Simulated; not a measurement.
# Th2Fe2Si2C (C2/m): the equilibrium volume

Aim: the volume at which the pressure of Th2Fe2Si2C (C2/m) vanishes.

Method: DFT PBE, scalar-relativistic, plane waves, PAW.

**1. The structure to begin with**

It takes space group C2/m (No. 12, monoclinic). Conventional cell: a = 11.252 Å, b = 4.121 Å, c = 7.281 Å, α = 90.00°, β = 130.00°, γ = 90.00°. Around C (site symmetry 2/m) lie 2 Fe at 1.87 Å. Fe (site symmetry m) is surrounded by 1 C at 1.87 Å and 3 Si at 2.41 Å. Around Si (site symmetry m) lie 3 Fe at 2.41 Å and 5 Th at 3.13 to 3.24 Å. Around Th (site symmetry m) lie 2 C at 2.75 Å and 5 Si at 3.13 to 3.24 Å and 3 Fe at 3.13 to 3.31 Å.

Structure file:

```cif
data_structure
_symmetry_space_group_name_H-M 'C2/m'
_symmetry_Int_Tables_number 12
_cell_length_a 11.2519
_cell_length_b 4.1213
_cell_length_c 7.2809
_cell_angle_alpha 90.000
_cell_angle_beta 130.001
_cell_angle_gamma 90.000
_cell_volume 258.64
loop_
_atom_site_label
_atom_site_type_symbol
_atom_site_symmetry_multiplicity
_atom_site_Wyckoff_symbol
_atom_site_fract_x
_atom_site_fract_y
_atom_site_fract_z
_atom_site_occupancy
C1 C 2 a 0.00000 0.00000 0.00000 1
Fe1 Fe 4 i 0.30608 0.50000 0.92287 1
Si1 Si 4 i 0.82792 0.00000 0.27519 1
Th1 Th 4 i 0.94074 0.50000 0.70165 1
```

The moments start at Fe 2.50 μB.

**2. The first run (PBE, 6×6×4 mesh)**

Contents of input.yaml:

```yaml
crystal:
  lattice:
    - [5.6259401768, -2.060627176, 0.0]
    - [5.6259401768, 2.060627176, 0.0]
    - [-4.6801507474, 0.0, 5.5774264875]
  atoms:
    - { symbol: C, position: [0.0, 0.0, 0.0] }
    - { symbol: Fe, position: [0.806076, 0.806076, 0.922865], spin: 2.5 }
    - { symbol: Fe, position: [0.193924, 0.193924, 0.077135], spin: 2.5 }
    - { symbol: Si, position: [0.827921, 0.827921, 0.27519] }
    - { symbol: Si, position: [0.172079, 0.172079, 0.72481] }
    - { symbol: Th, position: [0.440735, 0.440735, 0.701652] }
    - { symbol: Th, position: [0.559265, 0.559265, 0.298348] }
basis:
  ecutwfc: 420
  ecutrho_ratio: 4
kpoints:
  mp_grid: { grid: [6, 6, 4] }
hamiltonian:
  xc: pbe
scf:
  occupations: { method: gaussian, width: 0.05 }
output:
  forces: true
  stress: true
  eigenvalues: true
  populations: true
magnetization:
  spin_polarized: true
```

On the command line:

```bash
$ dft run input.yaml --threads 8 --pin off --max-ram 12288MiB --backend cpu --events-out ev --progress --plain --runs-dir out
```

Output (excerpt; [...] marks lines left out):

```text
Warning: RAYON_NUM_THREADS=8 ignored (pool sized by the plan → 8); use --threads N
Th: projections on atomic orbitals take those of the free atom [Xe 4f14 5d10] 5f0 6s2 6p6 6d2 7s2, of charge +0.00 (hamiltonian.pseudopotentials.projection_atoms); the dataset's partial waves leave at most 9.8e-5 of an orbital's norm unspanned inside its sphere
[...]
Pseudopotentials: kind: paw
Pseudopotential: C, paw, valence charge 4, recommended cutoff 420 eV (normal), C.paw
Pseudopotential: Fe, paw, valence charge 16, recommended cutoff 420 eV (normal), Fe.paw
Pseudopotential: Si, paw, valence charge 4, recommended cutoff 420 eV (normal), Si.paw
Pseudopotential: Th, paw, valence charge 12, recommended cutoff 420 eV (normal), Th.paw
[...]
  atom   5  Si     0.07892776     0.00000000     0.33381109
  atom   6  Th     0.13579670     0.00000000     0.35984115
  atom   7  Th    -0.13579670     0.00000000    -0.35984115
[...]
--- Stress (GPa, compression-positive) ---
      -13.323544       0.000000       0.200356
        0.000000     -12.149231       0.000000
        0.200356       0.000000     -10.617597
  P = ⅓ Tr σ = -12.0301 GPa (-120.301 kbar)
--- Band table (eV; the first three rows and the last of 94) ---
[...]
--- Löwdin populations: 7 sites ---
  site symbol       q [e]    m [muB]
     0      C      4.5008    -0.0088
     1     Fe     15.5406     0.2051
     2     Fe     15.5406     0.2051
     3     Si      4.2193    -0.0015
     4     Si      4.2193    -0.0015
     5     Th     11.7703     0.0633
     6     Th     11.7703     0.0633
  spilling = 0.006454 (of n_electrons = 68.000000)
```

Run time: 18 s. Hardware: 8 threads of Arm Neoverse V2, shared host; peak memory 0.98 GiB.

In short: volume 18.474 Å³/atom, pressure -12.03 GPa, no gap, moments in the atoms' spheres Fe 0.18 μB.

**3. Shape and atoms relaxed at this volume (PBE, 6×6×4 mesh)**

input.yaml: that of step 2 with these lines changed.

```diff
@@ -7,4 +7,4 @@
     - { symbol: C, position: [0.0, 0.0, 0.0] }
-    - { symbol: Fe, position: [0.806076, 0.806076, 0.922865], spin: 2.5 }
-    - { symbol: Fe, position: [0.193924, 0.193924, 0.077135], spin: 2.5 }
+    - { symbol: Fe, position: [0.806076, 0.806076, 0.922865], spin: 0.2 }
+    - { symbol: Fe, position: [0.193924, 0.193924, 0.077135], spin: 0.2 }
     - { symbol: Si, position: [0.827921, 0.827921, 0.27519] }
@@ -22,2 +22,3 @@
   occupations: { method: gaussian, width: 0.05 }
+  lower_state_search: "off"
 output:
@@ -29 +30,11 @@
   spin_polarized: true
+relax:
+  f_tol: 0.04
+  max_steps: 40
+  cell: { stress_tol: 0.4, fix: [volume] }
+checkpoint:
+  read: start.run
+  write: ck
+  compress: false
+  write_wavefunctions: false
+  write_every: 100000
```

The run starts from a saved state of the same cell, the folder start.run.

On the command line:

```bash
$ dft run input.yaml --threads 8 --pin off --max-ram 12288MiB --backend cpu --events-out ev --progress --plain --runs-dir out
```

Output:

```text
Warning: checkpoint.read: spin seed differs: saved a8126630ac41…, current 2c5ad309f2da…; the loaded state replaces the seed-built initial guess (but the starting_ns of a DFT+U solve that opens without the state's occupation matrices), so the run may converge into the producing seed's basin, or, where the symmetry group that follows from this deck's starting moments and starting_ns does not hold the saved magnetisation, lose that magnetisation at its first build. Where atoms have moved since the state was saved, this difference can also decide whether moments are moved with them. A self-consistent run of this deck without the state starts from its starting moments and, under a DFT+U term, its starting_ns
Warning: RAYON_NUM_THREADS=8 ignored (pool sized by the plan → 8); use --threads N
Th: projections on atomic orbitals take those of the free atom [Xe 4f14 5d10] 5f0 6s2 6p6 6d2 7s2, of charge +0.00 (hamiltonian.pseudopotentials.projection_atoms); the dataset's partial waves leave at most 9.8e-5 of an orbital's norm unspanned inside its sphere
Engine: dft, aarch64-unknown-linux-gnu
[... 5 set-up lines as earlier in the session ...]
Functional definition: PBE
  parameter kappa = 0.804
  parameter beta = 0.06672455060314922
  exchange = pbe_x(kappa = kappa, mu = beta*pi^2/3)
  correlation = pbe_c(beta = beta)
Crystal: 7 atoms, lattice volume = 129.318 Å³
Basis set: ecut = 420 eV, 2469 PW (Γ), exchange–correlation on 90×90×100 points (8 copies of the dense FFT grid, shifted against one another)
Bands: 42, of which v1, the nominal top of the filled ones, is band 34 counted from 1 (33 counted from 0)
Symmetry: 4 space group operations
Space group: C2/m (ITA 12), of the structure as read, at distance tolerance 5.1e-5 Å
Magnetic group: BNS 12.58 (UNI 65), of the structure as read, at distance tolerance 5.1e-5 Å
k-points: 47 of 144
Non-local potential: C, projectors of the file, l = 0: 2, l = 1: 2, l = 2: 1
Non-local potential: Fe, projectors of the file, l = 0: 3, l = 1: 2, l = 2: 3, l = 3: 1
Non-local potential: Si, projectors of the file, l = 0: 2, l = 1: 2, l = 2: 2
Non-local potential: Th, projectors of the file, l = 0: 3, l = 1: 2, l = 2: 2, l = 3: 3
PAW form: soft (Blöchl's): semilocal exchange-correlation on the pseudo side does not see the compensation charge
PAW one-centre angular grid: C, 110 points (default); XC on 64 Gauss nodes
PAW one-centre angular grid: Fe, 590 points (default); XC on 64 Gauss nodes
PAW one-centre angular grid: Si, 110 points (default); XC on 64 Gauss nodes
PAW one-centre angular grid: Th, 590 points (default); XC on 64 Gauss nodes
Initial density: read from a saved state, or passed on in memory by an earlier SCF of this step, an earlier step, the calling program or the single point that the run made first
Stability of the state it starts from, as read at its close in the collinear treatment: not read negative (Ritz values of 1 − χ₀K, real part plus size of imaginary part, from 0.14 to 0.20, by its mixing steps under the symmetry group of the SCF that read it); its run was given moments
Starting moments: Σ|m| = 0.4 μB on 2 of 7 sites; this step starts from the density that it was given
Initial wavefunctions: pseudopotential atomic-orbital guess
Functional: x = pbe(κ = 0.804, μ = 0.2195149727645171), c = pbe(β = 0.06672455060314922)
iter 1 solved again at ethr=2.95e-6 eV; its pass at ethr=3.10e-3 eV (dr2=2.01e-3 eV) is discarded
SCF iter   1: F=—  HF=-36954.828167 eV  |F-HF|=—  |Δ(HF+E_count)|=         —  Δρ=1.03e-6 (↑1.03e-6 ↓9.75e-7)  dr2=5.39e-9  dr2_m=3.15e-11  M=0.526 μB ∫|m|=0.621 μB  β_m=0.30  ethr=2.95e-6  ⟨swp⟩=3.0  Hψ=25369  notcnv=0
eigensolver tolerance schedule: the retry pair's looser diagonalisation over-reported the residual by 372285.31 of it (diagonalisation noise at an unbounded share of the residual, at the tolerance the schedule requests for it); recorded, not acted on — ethr = c·dr2/N_el stays at c = 1.0e-1
preconditioner: auto → Kerker (q_TF=auto, 2.451 Å⁻¹)  [metal: Δε(μ)=0.007 eV  Ē_g=7.967 eV  σ=0.050 eV  W_gap=0.08  n_scr=40 (ndim 8)  ℏωp=22.6 eV  f_vac=0.000  D(μ)=6.58/eV (n_scr^D=54)]
spin=Collinear: Kerker preconditioning applied to the charge; magnetization (m = ρ↑ − ρ↓) channel mixes plain (no charge-response kernel on spin).
SCF iter   2: F=—  HF=-36954.828139 eV  |F-HF|=—  |Δ(HF+E_count)|=   2.82e-5  Δρ=1.33e-6 (↑1.13e-6 ↓1.33e-6)  dr2=8.58e-9  dr2_m=1.48e-11  M=0.526 μB ∫|m|=0.621 μB  β_m=0.30  ethr=7.92e-12  ⟨swp⟩=11.3  Hψ=20571  notcnv=0
SCF iter   3: F=-36954.828139 eV  HF=-36954.828139 eV  |F-HF|=1.75e-10  |Δ(HF+E_count)|=  4.66e-10  Δρ=3.05e-7 (↑3.05e-7 ↓3.05e-7)  dr2=2.48e-10  dr2_m=6.03e-12  M=0.526 μB ∫|m|=0.621 μB  ethr=7.92e-12  ⟨swp⟩=2.0  Hψ=9742  notcnv=0
SCF 1 converged in 3 iterations: F = -36954.828139 eV  dr2 = 2.48e-10
relax step   1: F+E_penalty+E_count = -36954.82813865 eV  Δ(F+E_penalty+E_count) = +0.000e0 eV  max|allowed force component| = 6.014e-1 eV/Å  Δτ_max = 0.0000 Å  P = -12.030 GPa  Ω = 129.318 Å³  fix = [volume]  reactions: volume -12.030 GPa  (3 SCF iters, dr2 threshold 1.00e-7 eV, accepted)
[... from here on, the SCF cycles and remarks between the steps are left out ...]
relax step   2: F+E_penalty+E_count = -36954.79096468 eV  Δ(F+E_penalty+E_count) = +3.717e-2 eV  max|allowed force component| = 9.978e-1 eV/Å  Δτ_max = 0.1948 Å  P = -8.544 GPa  Ω = 129.318 Å³  energy of the carried Pulay correction = +3.820e-17 eV  fix = [volume]  (17 SCF iters, dr2 threshold 7.00e-7 eV, rejected (line search))
relax step   3: F+E_penalty+E_count = -36954.93818356 eV  Δ(F+E_penalty+E_count) = -1.100e-1 eV  max|allowed force component| = 2.200e-1 eV/Å  Δτ_max = 0.0949 Å  P = -9.838 GPa  Ω = 129.318 Å³  energy of the carried Pulay correction = +3.820e-17 eV  fix = [volume]  reactions: volume -9.838 GPa  (16 SCF iters, accepted)
relax step   4: F+E_penalty+E_count = -36954.94873328 eV  Δ(F+E_penalty+E_count) = -1.055e-2 eV  max|allowed force component| = 1.097e-1 eV/Å  Δτ_max = 0.0246 Å  P = -9.203 GPa  Ω = 129.318 Å³  energy of the carried Pulay correction = +5.730e-17 eV  fix = [volume]  reactions: volume -9.203 GPa  (9 SCF iters, dr2 threshold 7.00e-7 eV, accepted)
relax step   5: F+E_penalty+E_count = -36954.94837416 eV  Δ(F+E_penalty+E_count) = +3.591e-4 eV  max|allowed force component| = 9.910e-2 eV/Å  Δτ_max = 0.0229 Å  P = -9.234 GPa  Ω = 129.318 Å³  energy of the carried Pulay correction = +1.337e-16 eV  fix = [volume]  (8 SCF iters, dr2 threshold 7.00e-7 eV, rejected (line search))
relax step   6: F+E_penalty+E_count = -36954.95101130 eV  Δ(F+E_penalty+E_count) = -2.278e-3 eV  max|allowed force component| = 1.973e-2 eV/Å  Δτ_max = 0.0112 Å  P = -9.344 GPa  Ω = 129.318 Å³  energy of the carried Pulay correction = +9.551e-17 eV  fix = [volume]  reactions: volume -9.344 GPa  (13 SCF iters, accepted)
relax step   7: F+E_penalty+E_count = -36954.95175924 eV  Δ(F+E_penalty+E_count) = -7.479e-4 eV  max|allowed force component| = 1.997e-2 eV/Å  Δτ_max = 0.0000 Å  P = -9.327 GPa  Ω = 129.318 Å³  fix = [volume]  reactions: volume -9.327 GPa  stress off target by 6.79e-2 GPa on what of the cell is left free  SCF on the basis re-selected at this cell (its energy is not comparable with the rows above)  (6 SCF iters)
basis re-selected at this cell: Δ(F+E_penalty+E_count) = -7.479e-4 eV, ΔP = +0.017 GPa vs the last step (what re-selecting the basis moved, of the pressure what is left beyond the Pulay correction that the steps carried, after the strain that the cell walked since its last selection, with what the two solves' SCF thresholds leave and, on support functions, any second-order correction that the steps lacked; it is no measure of the basis error at this ecutwfc). The dense FFT grid was sized anew with the basis: this SCF ran on 40×40×50 points, the steps before it on 45×45×50, so part of this shift can come from that change (see relax.cell in the input reference). This SCF's stress stands 6.79e-2 GPa from its target on what of the cell is left free (relax.cell.stress_tol is 4.00e-1 GPa) and its largest allowed force component is 2.00e-2 eV/Å (relax.f_tol is 4.00e-2 eV/Å): within both
SCF converged after 6 iterations
Magnetization: -0.0001 μB (34.0000 up, 34.0000 down)
Absolute magnetization: 0.0001 μB (∫|ρ↑−ρ↓|, with the PAW one-centre terms)
Spin contamination: 0.0000 ħ² per cell (⟨S²⟩ above its minimum at these occupations)
Per-site moments (μB) at R_I (Å): [(1.1082234470959219e-6, 0.7526011147531158), (-2.0824173527380097e-5, 0.7526011147531158), (-2.0824173527420327e-5, 0.7526011147531165), (4.3354427731132225e-7, 0.9784782453521111), (4.335442772872464e-7, 0.9784782453521106), (-1.0706641683302518e-6, 1.120478310881314), (-1.0706641683348546e-6, 1.1204783108813139)]
Free energy (F): -36954.951759 eV
Harris-Foulkes:  -36954.951759 eV  (|F-HF|=3.00e-9)
Internal energy: -36954.943762 eV  (E = F + TS)
E sigma→0 (E₀):  -36954.947761 eV
Entropy (-TS):   -0.007997 eV (-1.142 meV/atom)
Fermi energy:    13.635294 eV
--- Per-component energies (eV) ---
  E_band       = -542.544285
  E_kinetic    = 1320.983265
  E_local      = -7694.280868  (includes V_loc(G=0)·N_el)
  E_nonlocal   = 819.295975
  E_hartree    = 3258.482436
  E_xc         = -1173.090915
  E_vxc        = -813.276681  (∫ρ·V_xc dr)
  E_paw        = -27947.201043  (= ΣΔE_a)
  E_vpaw       = -692.228097  (= ΣTr[D̂ρ^β])
  E_aug_tail   = 0.001699  (compensation charges beyond the density's cutoff)
  E_ewald      = -5539.134312
  E_smearing   = -0.007997  (= −TS)
  E_closure    = 0.000000  (closes the sum)
  Σ components = -36954.951759   (vs F -36954.951759, Δ=0.00e0)
--- Forces (eV/Å), atoms counted from 1 ---
  atom   1  C      0.00000000     0.00000000     0.00000000
  atom   2  Fe     0.01318657     0.00000000    -0.01996811
  atom   3  Fe    -0.01318657    -0.00000000     0.01996811
  atom   4  Si     0.00634310    -0.00000000    -0.00939812
  atom   5  Si    -0.00634310     0.00000000     0.00939812
  atom   6  Th    -0.01086508    -0.00000000    -0.00509379
  atom   7  Th     0.01086508     0.00000000     0.00509379
  max |Σ_I F_I| component: 1.73e-18 eV/Å
--- Stress (GPa, compression-positive) ---
       -9.349979      -0.000000       0.056512
       -0.000000      -9.307162       0.000000
        0.056512       0.000000      -9.323174
  P = ⅓ Tr σ = -9.3268 GPa (-93.268 kbar)
--- Band table (eV; the first three rows and the last of 94) ---
  k-point 0 ↑: bands = ["-73.2045", "-73.2017", "-39.5045", "-39.4887", "-39.1879", "-39.1728", "-39.1725", "-39.1712", "-25.8920", "-25.8261", "-4.4780", "-3.9460", "-3.7084", "-3.6376", "-3.5524", "-3.4895", "2.8311", "5.1349", "6.1315", "9.2296", "9.6580", "9.8444", "9.9402", "10.8372", "11.0925", "11.1796", "11.4145", "11.5625", "12.2855", "12.6121", "12.7116", "12.9758", "13.1573", "13.3388", "13.5056", "13.9261", "14.8827", "14.9201", "15.3947", "15.4794", "15.5593", "15.6401"]
[... 3 lines left out ...]
--- Relaxed structure (6 steps of the walk, 4 accepted, 1 SCFs on fresh bases) ---
  F+E_penalty+E_count = -36954.95175924 eV   max|allowed force component| = 1.997e-2 eV/Å   (the final SCF, on the basis selected at the relaxed cell)
  cell:  # Å, volume = 129.3178 Å³
    - [5.599193840980473, -2.026566500965078, 0.10731542275757983]
    - [5.599193840980473, 2.026566500965078, 0.10731542275757983]
    - [-4.5515107792812834, 0.0, 5.611021614018665]
  atoms:
    - { symbol: C, position: [9.676498983560908e-20, 9.676498983560908e-20, -1.777290225021603e-19] }
    - { symbol: Fe, position: [0.8139865481419257, 0.8139865481419257, 0.9324931725973702] }
    - { symbol: Fe, position: [0.1860134518580744, 0.1860134518580744, 0.0675068274026299] }
    - { symbol: Si, position: [0.8142308972468555, 0.8142308972468555, 0.26104251592399685] }
    - { symbol: Si, position: [0.18576910275314457, 0.18576910275314457, 0.7389574840760033] }
    - { symbol: Th, position: [0.4490739585335042, 0.4490739585335042, 0.7089730198102908] }
    - { symbol: Th, position: [0.5509260414664956, 0.5509260414664956, 0.29102698018970913] }
--- Löwdin populations: 7 sites ---
  site symbol       q [e]    m [muB]
     0      C      4.4708     0.0000
     1     Fe     15.5590    -0.0000
     2     Fe     15.5590    -0.0000
     3     Si      4.2261     0.0000
     4     Si      4.2261     0.0000
     5     Th     11.7596    -0.0000
     6     Th     11.7596    -0.0000
  spilling = 0.006467 (of n_electrons = 68.000000)
```

Wall time 39 s (8 threads of Arm Neoverse V2, shared host); peak memory 0.97 GiB.

How the relaxation went:

```tsv
step	energy from step 1 (meV/atom)	largest force component (eV/Å)	pressure (GPa)	volume (Å³/atom)
1	0.0	0.601	-12.03	18.474
2	5.3	0.998	-8.54	18.474
3	-15.7	0.220	-9.84	18.474
4	-17.2	0.110	-9.20	18.474
5	-17.2	0.099	-9.23	18.474
6	-17.6	0.020	-9.34	18.474
7	-17.7	0.020	-9.33	18.474
```

Step 1 is the start. Steps 2, 5 were tried and not accepted. Step 7 repeats the geometry before it on a plane-wave basis chosen anew for the final cell, which shifts the energy by -0.1 meV/atom.

In short: volume 18.474 Å³/atom, pressure -9.33 GPa, no gap, no moment left.

(Continued in part 2 of 4.)
